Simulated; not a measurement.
# Al2O3: an energy map of one atom

This session takes Al2O3 and sets out to map the energy of atom 5 (O) over a plane.

Computed with an electronic-structure code (DFT r2SCAN, scalar-relativistic, plane waves, PAW, unless a step's input says otherwise).

### Step 1. The system as given

Symmetry: P-3m1, No. 164, trigonal system. The conventional cell has a = 3.017 Å, b = 3.017 Å, c = 7.575 Å, α = 90.00°, β = 90.00°, γ = 120.00°. Al (site symmetry 3m) has 4 O at 1.68 to 1.84 Å as nearest neighbours. O (site symmetry 3m) is surrounded by 3 Al at 1.84 Å. O (site symmetry -3m) is surrounded by 2 Al at 1.68 Å.

Coordinates:

```cif
data_structure
_symmetry_space_group_name_H-M 'P 1'
_symmetry_Int_Tables_number 1
_cell_length_a 3.0175
_cell_length_b 3.0175
_cell_length_c 7.5746
_cell_angle_alpha 90.000
_cell_angle_beta 90.000
_cell_angle_gamma 120.000
_cell_volume 59.73
loop_
_atom_site_label
_atom_site_type_symbol
_atom_site_fract_x
_atom_site_fract_y
_atom_site_fract_z
_atom_site_occupancy
Al1 Al 0.00000 0.00000 0.27795 1
Al2 Al 0.00000 0.00000 0.72205 1
O1 O 0.33333 0.66667 0.19945 1
O2 O 0.66667 0.33333 0.80055 1
O3 O 0.00000 0.00000 0.50000 1
```

It goes back to an entry of the Materials Project, which need not be the stable form.

No relaxation comes first: the listed cell is the starting point.

### Step 2. Zero of energy

Reference values: F = -2793.8257 eV; pressure -5.51 GPa; largest force 0.390 eV/Å; gap on the mesh 2.96 eV. It was computed beforehand with the settings of the runs below.

### Step 3. Next: an energy map of one atom

Atom 5 (O) is moved by p along (1.000, 0.000, 0.000) and q along (0.000, 0.000, 1.000) (Å), all else fixed; its images in the other cells move with it. Points alike by symmetry are run once.

### Step 4. p = -0.600, q = -0.600

File input.yaml:

```yaml
crystal:
  lattice:
    - [3.017482544, 0.0, 0.0]
    - [-1.508741272, 2.6132165386, 0.0]
    - [0.0, 0.0, 7.5746360022]
  atoms:
    - { symbol: Al, position: [0.0, 0.0, 0.277951] }
    - { symbol: Al, position: [0.0, 0.0, 0.722049] }
    - { symbol: O, position: [0.3333333333, 0.6666666667, 0.199454] }
    - { symbol: O, position: [0.6666666667, 0.3333333333, 0.800546] }
    - { symbol: O, position: [-0.1988412497, 0.0, 0.4207882729] }
basis:
  ecutwfc: 500
kpoints:
  mp_grid: { grid: [12, 12, 4] }
hamiltonian:
  xc: r2scan
scf:
  occupations: { method: gaussian, width: 0.05 }
output:
  forces: true
  stress: true
  eigenvalues: true
```

Started as:

```sh
dft run input.yaml --threads 1 --pin off --max-ram 2560MiB --backend cpu --events-out ev --progress --plain --runs-dir out
```

What it wrote, shortened:

```text
Warning: RAYON_NUM_THREADS=1 ignored (pool sized by the plan → 1); use --threads N
[...]
Pseudopotentials: kind: paw
Pseudopotential: Al, paw, valence charge 3, recommended cutoff 500 eV (meta_gga), Al.paw
Pseudopotential: O, paw, valence charge 6, recommended cutoff 500 eV (meta_gga), O.paw
Functional definition: r2SCAN
[...]
Crystal: 5 atoms, lattice volume = 59.729 Å³
Basis set: ecut = 500 eV, 1539 PW (Γ), exchange–correlation on 96×96×240 points (64 copies of the dense FFT grid, shifted against one another)
Bands: 17, of which v1, the nominal top of the filled ones, is band 12 counted from 1 (11 counted from 0)
Symmetry: 1 space group operations
Space group: P1 (ITA 1), of the structure as read, at distance tolerance 3.9e-5 Å
k-points: 292 of 576 (time reversal used)
[...]
SCF iter   1: F=—  HF=-2783.306219 eV  |F-HF|=—  |Δ(HF+E_count)|=         —  Δρ=1.91e-2  dr2=3.67e-1  dr2_τ=6.15e-1  ethr=1.77e-3  ⟨swp⟩=6.1  Hψ=30759  notcnv=0
[...]
SCF iter   9: F=-2783.378911 eV  HF=-2783.378911 eV  |F-HF|=1.31e-8  |Δ(HF+E_count)|=   3.66e-8  Δρ=7.03e-6  dr2=2.64e-8  dr2_τ=1.63e-9  ethr=4.17e-10  ⟨swp⟩=6.0  Hψ=21858  notcnv=0
[...]
SCF converged after 9 iterations
Free energy (F): -2783.378911 eV
[...]
E sigma→0 (E₀):  -2783.378911 eV
Fermi energy:    5.603291 eV
[...]
--- Forces (eV/Å), atoms counted from 1 ---
  atom   1  Al    22.85023644     0.16856671   -42.91761217
  atom   2  Al    -0.70101576     0.04063316    -2.19516351
  atom   3  O     -1.14394437    -1.04786272    -3.15618655
  atom   4  O     -0.13480500     0.13004602    -1.58691741
  atom   5  O    -20.87042927     0.70860399    49.85587243
[...]
--- Stress (GPa, compression-positive) ---
       29.167500       5.386053     -66.472985
        5.386102      -1.897595       5.477043
      -66.473317       5.477116     110.129265
  P = ⅓ Tr σ = 45.7997 GPa (457.997 kbar)
--- Band table (eV; the first three rows and the last of 292) ---
  k-point 0: bands = ["-17.7914", "-14.6820", "-12.2605", "-2.0390", "-1.1194", "-1.0953", "0.8167", "2.6500", "2.9966", "3.2419", "3.8963", "4.9720", "5.9575", "10.8958", "10.9039", "15.2417"]
[...]
```

Wall time 48 s (1 thread of Oxide Virtual Turin-like (Zen 5), shared host); peak memory 0.78 GiB.

### Step 5. Point p = -0.600, q = 0.000

Edit input.yaml of step 4 so:

```diff
@@ -10,3 +10,3 @@
     - { symbol: O, position: [0.6666666667, 0.3333333333, 0.800546] }
-    - { symbol: O, position: [-0.1988412497, 0.0, 0.4207882729] }
+    - { symbol: O, position: [-0.1988412497, 0.0, 0.5] }
 basis:
```

Started as:

```sh
dft run input.yaml --threads 1 --pin off --max-ram 2560MiB --backend cpu --events-out ev --progress --plain --runs-dir out
```

What it wrote, shortened:

```text
[...]
SCF converged after 8 iterations
Free energy (F): -2793.475437 eV
[...]
E sigma→0 (E₀):  -2793.475437 eV
Fermi energy:    6.289089 eV
[...]
--- Forces (eV/Å), atoms counted from 1 ---
  atom   1  Al    -0.42065452     0.01065371     1.77362100
  atom   2  Al    -0.42065452    -0.01065371    -1.77362100
  atom   3  O     -0.31944236    -0.27220332     0.10265375
  atom   4  O     -0.31944236     0.27220332    -0.10265375
  atom   5  O      1.48020126     0.00000000    -0.00000000
[...]
--- Stress (GPa, compression-positive) ---
      -10.594671       0.000000       0.000000
        0.000000      -5.668309       3.233485
        0.000000       3.233667     -17.025931
  P = ⅓ Tr σ = -11.0963 GPa (-110.963 kbar)
--- Band table (eV; the first three rows and the last of 164) ---
  k-point 0: bands = ["-15.9380", "-15.7540", "-12.8315", "-0.9906", "0.1289", "0.8546", "0.8573", "0.8963", "0.9070", "2.7655", "4.7936", "5.0706", "7.5070", "9.7197", "12.3082", "15.7028"]
[...]
```

Run time: 21 s. Hardware: 1 thread of Oxide Virtual Turin-like (Zen 5), shared host; peak memory 0.63 GiB.

### Step 6. At p = 0.000, q = -0.600

Edit input.yaml of step 5 so:

```diff
@@ -10,3 +10,3 @@
     - { symbol: O, position: [0.6666666667, 0.3333333333, 0.800546] }
-    - { symbol: O, position: [-0.1988412497, 0.0, 0.5] }
+    - { symbol: O, position: [0.0, 0.0, 0.4207882729] }
 basis:
```

Started as:

```sh
dft run input.yaml --threads 1 --pin off --max-ram 2560MiB --backend cpu --events-out ev --progress --plain --runs-dir out
```

What it wrote, shortened:

```text
[...]
SCF converged after 9 iterations
Free energy (F): -2772.791107 eV
[...]
E sigma→0 (E₀):  -2772.791107 eV
Fermi energy:    5.350361 eV
[...]
--- Forces (eV/Å), atoms counted from 1 ---
  atom   1  Al    -0.00000000    -0.00000000  -110.41776165
  atom   2  Al    -0.00000000     0.00000000    -2.30598262
  atom   3  O     -0.00000000     0.00000000    -1.76441866
  atom   4  O     -0.00000000    -0.00000000    -1.61855419
  atom   5  O      0.00000000     0.00000000   116.10675186
[...]
--- Stress (GPa, compression-positive) ---
       -3.302114       0.000000       0.000000
        0.000000      -3.302114      -0.000000
        0.000000      -0.000000     298.980155
  P = ⅓ Tr σ = 97.4586 GPa (974.586 kbar)
--- Band table (eV; the first three rows and the last of 69) ---
  k-point 0: bands = ["-17.8066", "-14.5153", "-12.4402", "-2.0244", "-1.1191", "-1.1191", "1.3959", "2.1977", "2.1977", "3.3354", "3.3354", "3.3484", "6.1629", "11.1108", "11.1196", "15.7320"]
[...]
```

It took 13 s on 1 thread of Oxide Virtual Turin-like (Zen 5), shared host; peak memory 0.53 GiB.

### Step 7. At p = -0.600, q = -0.300

Edit input.yaml of step 6 so:

```diff
@@ -10,3 +10,3 @@
     - { symbol: O, position: [0.6666666667, 0.3333333333, 0.800546] }
-    - { symbol: O, position: [0.0, 0.0, 0.4207882729] }
+    - { symbol: O, position: [-0.1988412497, 0.0, 0.4603941364] }
 basis:
```

Started as:

```sh
dft run input.yaml --threads 1 --pin off --max-ram 2560MiB --backend cpu --events-out ev --progress --plain --runs-dir out
```

What it wrote, shortened:

```text
[...]
SCF converged after 8 iterations
Free energy (F): -2791.740849 eV
[...]
E sigma→0 (E₀):  -2791.740849 eV
Fermi energy:    5.881946 eV
[...]
--- Forces (eV/Å), atoms counted from 1 ---
  atom   1  Al     3.25095880     0.06338932    -7.53095818
  atom   2  Al    -0.85519558     0.01814522    -3.17991559
  atom   3  O     -0.58801508    -0.52967106    -1.27385409
  atom   4  O     -0.19229614     0.15742557    -1.08231386
  atom   5  O     -1.61544456     0.29070857    13.06705799
[...]
--- Stress (GPa, compression-positive) ---
       -4.733473       2.290347     -14.794208
        2.290209      -4.799908       3.762899
      -14.794435       3.762875       9.446882
  P = ⅓ Tr σ = -0.0288 GPa (-0.288 kbar)
--- Band table (eV; the first three rows and the last of 292) ---
  k-point 0: bands = ["-17.0420", "-14.7909", "-12.8240", "-1.4737", "-0.3705", "-0.3439", "0.4537", "2.1380", "2.1739", "2.9897", "4.5855", "4.9040", "6.8599", "10.2385", "11.8807", "15.3884"]
[...]
```

Run time: 43 s. Hardware: 1 thread of Oxide Virtual Turin-like (Zen 5), shared host; peak memory 0.78 GiB.

### Step 8. At p = -0.300, q = -0.600

Edit input.yaml of step 7 so:

```diff
@@ -10,3 +10,3 @@
     - { symbol: O, position: [0.6666666667, 0.3333333333, 0.800546] }
-    - { symbol: O, position: [-0.1988412497, 0.0, 0.4603941364] }
+    - { symbol: O, position: [-0.0994206249, 0.0, 0.4207882729] }
 basis:
```

Started as:

```sh
dft run input.yaml --threads 1 --pin off --max-ram 2560MiB --backend cpu --events-out ev --progress --plain --runs-dir out
```

What it wrote, shortened:

```text
Warning: RAYON_NUM_THREADS=1 ignored (pool sized by the plan → 1); use --threads N
[...]
Pseudopotentials: kind: paw
Pseudopotential: Al, paw, valence charge 3, recommended cutoff 500 eV (meta_gga), Al.paw
Pseudopotential: O, paw, valence charge 6, recommended cutoff 500 eV (meta_gga), O.paw
Functional definition: r2SCAN
[...]
Crystal: 5 atoms, lattice volume = 59.729 Å³
Basis set: ecut = 500 eV, 1539 PW (Γ), exchange–correlation on 96×96×240 points (64 copies of the dense FFT grid, shifted against one another)
Bands: 17, of which v1, the nominal top of the filled ones, is band 12 counted from 1 (11 counted from 0)
Symmetry: 1 space group operations
Space group: P1 (ITA 1), of the structure as read, at distance tolerance 3.9e-5 Å
k-points: 292 of 576 (time reversal used)
[...]
SCF converged after 9 iterations
Free energy (F): -2776.479413 eV
[...]
E sigma→0 (E₀):  -2776.479413 eV
Fermi energy:    5.404121 eV
[...]
--- Forces (eV/Å), atoms counted from 1 ---
  atom   1  Al    22.94195952     0.05876680   -86.73847314
  atom   2  Al    -0.52749568     0.00425102    -2.31209831
  atom   3  O     -0.66926172    -0.30698529    -2.18519576
  atom   4  O     -0.09574228     0.05717401    -1.64951511
  atom   5  O    -21.64949717     0.18679042    92.88535819
[...]
--- Stress (GPa, compression-positive) ---
       14.027282       2.733020     -67.528865
        2.733034      -2.845969       1.678219
      -67.528751       1.678212     231.630522
  P = ⅓ Tr σ = 80.9373 GPa (809.373 kbar)
--- Band table (eV; the first three rows and the last of 292) ---
  k-point 0: bands = ["-17.8750", "-14.5180", "-12.3527", "-2.0950", "-1.2000", "-1.1782", "1.0589", "2.3950", "2.9076", "3.2297", "3.3610", "4.0186", "6.0370", "10.9853", "11.0830", "15.6106"]
[...]
```

Wall time 60 s (1 thread of Oxide Virtual Turin-like (Zen 5), shared host); peak memory 0.78 GiB.

### Step 9. Point p = -0.300, q = 0.000

Edit input.yaml of step 8 so:

```diff
@@ -10,3 +10,3 @@
     - { symbol: O, position: [0.6666666667, 0.3333333333, 0.800546] }
-    - { symbol: O, position: [-0.0994206249, 0.0, 0.4207882729] }
+    - { symbol: O, position: [-0.0994206249, 0.0, 0.5] }
 basis:
```

Started as:

```sh
dft run input.yaml --threads 1 --pin off --max-ram 2560MiB --backend cpu --events-out ev --progress --plain --runs-dir out
```

What it wrote, shortened:

```text
Warning: RAYON_NUM_THREADS=1 ignored (pool sized by the plan → 1); use --threads N
[...]
Pseudopotentials: kind: paw
Pseudopotential: Al, paw, valence charge 3, recommended cutoff 500 eV (meta_gga), Al.paw
Pseudopotential: O, paw, valence charge 6, recommended cutoff 500 eV (meta_gga), O.paw
Functional definition: r2SCAN
[...]
Crystal: 5 atoms, lattice volume = 59.729 Å³
Basis set: ecut = 500 eV, 1539 PW (Γ), exchange–correlation on 96×96×240 points (64 copies of the dense FFT grid, shifted against one another)
Bands: 17, of which v1, the nominal top of the filled ones, is band 12 counted from 1 (11 counted from 0)
Symmetry: 2 space group operations
Space group: C2 (ITA 5), of the structure as read, at distance tolerance 3.9e-5 Å
k-points: 164 of 576 (time reversal used)
[...]
SCF converged after 8 iterations
Free energy (F): -2793.761281 eV
[...]
E sigma→0 (E₀):  -2793.761281 eV
Fermi energy:    6.151015 eV
[...]
--- Forces (eV/Å), atoms counted from 1 ---
  atom   1  Al    -0.08145225     0.00338938     0.70129553
  atom   2  Al    -0.08145225    -0.00338938    -0.70129553
  atom   3  O     -0.16601458    -0.07105208     0.31579721
  atom   4  O     -0.16601458     0.07105208    -0.31579721
  atom   5  O      0.49493097     0.00000000    -0.00000000
[...]
--- Stress (GPa, compression-positive) ---
       -6.255338       0.000000       0.000000
        0.000000      -5.321798       0.838568
        0.000000       0.838546      -9.959235
  P = ⅓ Tr σ = -7.1788 GPa (-71.788 kbar)
--- Band table (eV; the first three rows and the last of 164) ---
  k-point 0: bands = ["-15.9975", "-15.8148", "-13.1239", "-1.2023", "0.0538", "0.8058", "0.8077", "0.8322", "0.8340", "2.3427", "4.6807", "4.7451", "7.5559", "9.6754", "12.6039", "15.9629"]
[...]
```

Run time: 31 s. Hardware: 1 thread of Oxide Virtual Turin-like (Zen 5), shared host; peak memory 0.62 GiB.

### Step 10. At p = 0.000, q = -0.300

Edit input.yaml of step 9 so:

```diff
@@ -10,3 +10,3 @@
     - { symbol: O, position: [0.6666666667, 0.3333333333, 0.800546] }
-    - { symbol: O, position: [-0.0994206249, 0.0, 0.5] }
+    - { symbol: O, position: [0.0, 0.0, 0.4603941364] }
 basis:
```

Started as:

```sh
dft run input.yaml --threads 1 --pin off --max-ram 2560MiB --backend cpu --events-out ev --progress --plain --runs-dir out
```

What it wrote, shortened:

```text
Warning: RAYON_NUM_THREADS=1 ignored (pool sized by the plan → 1); use --threads N
[...]
Pseudopotentials: kind: paw
Pseudopotential: Al, paw, valence charge 3, recommended cutoff 500 eV (meta_gga), Al.paw
Pseudopotential: O, paw, valence charge 6, recommended cutoff 500 eV (meta_gga), O.paw
Functional definition: r2SCAN
[...]
Crystal: 5 atoms, lattice volume = 59.729 Å³
Basis set: ecut = 500 eV, 1539 PW (Γ), exchange–correlation on 96×96×240 points (64 copies of the dense FFT grid, shifted against one another)
Bands: 17, of which v1, the nominal top of the filled ones, is band 12 counted from 1 (11 counted from 0)
Symmetry: 6 space group operations
Space group: P3m1 (ITA 156), of the structure as read, at distance tolerance 3.9e-5 Å
k-points: 69 of 576 (time reversal used)
[...]
SCF converged after 8 iterations
Free energy (F): -2790.705787 eV
[...]
E sigma→0 (E₀):  -2790.705787 eV
Fermi energy:    5.531394 eV
[...]
--- Forces (eV/Å), atoms counted from 1 ---
  atom   1  Al    -0.00000000    -0.00000000   -19.14784977
  atom   2  Al    -0.00000000     0.00000000    -3.33145817
  atom   3  O     -0.00000000     0.00000000    -0.71503014
  atom   4  O     -0.00000000    -0.00000000    -1.29164097
  atom   5  O      0.00000000    -0.00000000    24.48606624
[...]
--- Stress (GPa, compression-positive) ---
       -4.689223       0.000000       0.000000
        0.000000      -4.689223       0.000000
        0.000000       0.000000      47.119394
  P = ⅓ Tr σ = 12.5803 GPa (125.803 kbar)
--- Band table (eV; the first three rows and the last of 69) ---
  k-point 0: bands = ["-17.2469", "-14.7529", "-13.1581", "-1.7091", "-0.5579", "-0.5579", "0.3237", "2.2233", "2.2233", "2.6023", "4.2467", "4.2467", "6.8143", "10.3018", "12.0964", "15.9372"]
[...]
```

It took 12 s on 1 thread of Oxide Virtual Turin-like (Zen 5), shared host; peak memory 0.55 GiB.

### Step 11. At p = -0.300, q = -0.300

Edit input.yaml of step 10 so:

```diff
@@ -10,3 +10,3 @@
     - { symbol: O, position: [0.6666666667, 0.3333333333, 0.800546] }
-    - { symbol: O, position: [0.0, 0.0, 0.4603941364] }
+    - { symbol: O, position: [-0.0994206249, 0.0, 0.4603941364] }
 basis:
```

Started as:

```sh
dft run input.yaml --threads 1 --pin off --max-ram 2560MiB --backend cpu --events-out ev --progress --plain --runs-dir out
```

What it wrote, shortened:

```text
Warning: RAYON_NUM_THREADS=1 ignored (pool sized by the plan → 1); use --threads N
[...]
Pseudopotentials: kind: paw
Pseudopotential: Al, paw, valence charge 3, recommended cutoff 500 eV (meta_gga), Al.paw
Pseudopotential: O, paw, valence charge 6, recommended cutoff 500 eV (meta_gga), O.paw
Functional definition: r2SCAN
[...]
Crystal: 5 atoms, lattice volume = 59.729 Å³
Basis set: ecut = 500 eV, 1539 PW (Γ), exchange–correlation on 96×96×240 points (64 copies of the dense FFT grid, shifted against one another)
Bands: 17, of which v1, the nominal top of the filled ones, is band 12 counted from 1 (11 counted from 0)
Symmetry: 1 space group operations
Space group: P1 (ITA 1), of the structure as read, at distance tolerance 3.9e-5 Å
k-points: 292 of 576 (time reversal used)
[...]
SCF converged after 8 iterations
Free energy (F): -2791.092946 eV
[...]
E sigma→0 (E₀):  -2791.092946 eV
Fermi energy:    5.654521 eV
[...]
--- Forces (eV/Å), atoms counted from 1 ---
  atom   1  Al     3.15602462     0.02341637   -15.28142445
  atom   2  Al    -0.50872313     0.00524087    -3.31870036
  atom   3  O     -0.31752789    -0.14036436    -0.86120421
  atom   4  O     -0.10069133     0.04567729    -1.23574434
  atom   5  O     -2.22908175     0.06602958    20.69704365
[...]
--- Stress (GPa, compression-positive) ---
       -3.437800       1.236869     -13.408121
        1.236741      -4.704133       1.002379
      -13.408103       1.002421      34.062852
  P = ⅓ Tr σ = 8.6403 GPa (86.403 kbar)
--- Band table (eV; the first three rows and the last of 292) ---
  k-point 0: bands = ["-17.1932", "-14.7631", "-13.0707", "-1.6471", "-0.5144", "-0.4966", "0.3577", "2.1781", "2.2214", "2.7001", "4.3394", "4.4848", "6.8242", "10.2816", "12.0359", "15.8117"]
[...]
```

Wall time 41 s (1 thread of Oxide Virtual Turin-like (Zen 5), shared host); peak memory 0.78 GiB.

### Step 12. The scan collected

Energy above the undisturbed cell in eV/cell; points alike by symmetry are filled in, and a dash was not computed:

```csv
p \ q,-0.600,-0.300,0.000,0.300,0.600
-0.600,10.447,2.085,0.350,2.085,10.447
-0.300,17.346,2.733,0.064,2.733,17.346
0.000,21.035,3.120,0.000,3.120,21.035
0.300,17.346,2.733,0.064,2.733,17.346
0.600,10.447,2.085,0.350,2.085,10.447
```

Pressure in GPa:

| p \ q | -0.600 | -0.300 | 0.000 | 0.300 | 0.600 |
| --- | --- | --- | --- | --- | --- |
| -0.600 | 45.8 | 0.0 | -11.1 | 0.0 | 45.8 |
| -0.300 | 80.9 | 8.6 | -7.2 | 8.6 | 80.9 |
| 0.000 | 97.5 | 12.6 | -5.5 | 12.6 | 97.5 |
| 0.300 | 80.9 | 8.6 | -7.2 | 8.6 | 80.9 |
| 0.600 | 45.8 | 0.0 | -11.1 | 0.0 | 45.8 |

Gap on the mesh in eV:

| p \ q | -0.600 | -0.300 | 0.000 | 0.300 | 0.600 |
| --- | --- | --- | --- | --- | --- |
| -0.600 | 0.71 | 1.96 | 2.44 | 1.96 | 0.71 |
| -0.300 | 1.27 | 2.34 | 2.81 | 2.34 | 1.27 |
| 0.000 | 1.63 | 2.57 | 2.96 | 2.57 | 1.63 |
| 0.300 | 1.27 | 2.34 | 2.81 | 2.34 | 1.27 |
| 0.600 | 0.71 | 1.96 | 2.44 | 1.96 | 0.71 |

### Step 13. Summary of results

| quantity | value |
| --- | --- |
| highest point | 21.035 eV/cell at (p, q) = (0.000, -0.600) |
| lowest point away from the origin | 0.064 eV/cell at (-0.300, 0.000) |

The undisturbed cell is the lowest computed point. Read as harmonic, the points at ±0.300 Å give force constants of 1.43 eV/Å² along p and 69.33 eV/Å² along q: the atom moves more easily along p. The gap on the mesh runs from 0.71 to 2.96 eV over the map. Where a structure here is layered, its layers are held mostly by dispersion, which this level lacks, so their spacing and the stiffness across them are unreliable there. Where forces pass 15 eV/Å atoms stand far too close, the PAW spheres overlap strongly and those numbers are rough.
